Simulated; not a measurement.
# ZrPbO3: a line through an energy map

Method: DFT PBE, scalar-relativistic, plane waves, PAW.

## 1. Starting point

It takes space group Pm-3m (No. 221, cubic). The conventional cell has a = 4.187 Å, b = 4.187 Å, c = 4.187 Å, α = 90.00°, β = 90.00°, γ = 90.00°. Around Zr (site symmetry m-3m) lie 6 O at 2.09 Å. Pb (site symmetry m-3m) is surrounded by 12 O at 2.96 Å. Around O (site symmetry 4/mmm) lie 2 Zr at 2.09 Å and 4 Pb at 2.96 Å.

Coordinates:

```cif
data_structure
_symmetry_space_group_name_H-M 'P 1'
_symmetry_Int_Tables_number 1
_cell_length_a 4.1865
_cell_length_b 4.1865
_cell_length_c 4.1865
_cell_angle_alpha 90.000
_cell_angle_beta 90.000
_cell_angle_gamma 90.000
_cell_volume 73.38
loop_
_atom_site_label
_atom_site_type_symbol
_atom_site_fract_x
_atom_site_fract_y
_atom_site_fract_z
_atom_site_occupancy
Zr1 Zr 0.00000 0.00000 0.00000 1
Pb1 Pb 0.50000 0.50000 0.50000 1
O1 O 0.50000 0.00000 0.00000 1
O2 O 0.00000 0.00000 0.50000 1
O3 O 0.00000 0.50000 0.00000 1
```

It goes back to a database entry, which need not be the stable form.

It is the result of an earlier relaxation at this level (volume 14.68 Å³/atom; gap on the mesh: 2.33 eV).

## 2. The scan

The energy is mapped over volume and the cell's shape.

First coordinate, volume per atom: 7 values from 12.33 to 17.02 Å³. Second coordinate, c/a of the conventional cell: 7 values from 0.923 to 1.083.

Nothing else is relaxed (symmetry fixes all fractional coordinates). Energies count from the relaxed crystal. Points are written as (first, second).

## 3. The run at (12.33 Å³, 0.948)

input.yaml

```yaml
crystal:
  lattice:
    - [4.0210519838, 0.0, 0.0]
    - [0.0, 4.0210519838, 0.0]
    - [0.0, 0.0, 3.8119572806]
  atoms:
    - { symbol: Zr, position: [0.0, 0.0, 0.0] }
    - { symbol: Pb, position: [0.5, 0.5, 0.5] }
    - { symbol: O, position: [0.5, 0.0, 0.0] }
    - { symbol: O, position: [0.0, 0.0, 0.5] }
    - { symbol: O, position: [0.0, 0.5, 0.0] }
basis:
  ecutwfc: 520.0
kpoints:
  mp_grid: { grid: [8, 8, 8] }
hamiltonian:
  xc: pbe
scf:
  occupations: { method: gaussian, width: 0.05 }
output:
  forces: true
  stress: true
  eigenvalues: true
```

The run is started by

```console
$ dft run input.yaml --threads 1 --pin off --max-ram 2048MiB --backend cpu --events-out ev --progress --plain --runs-dir out
```

What time and memory should one allow on 1 thread of Intel Xeon 6975P-C (Granite Rapids), shared host?

About 4.7 s, with a peak of 0.48 GiB.
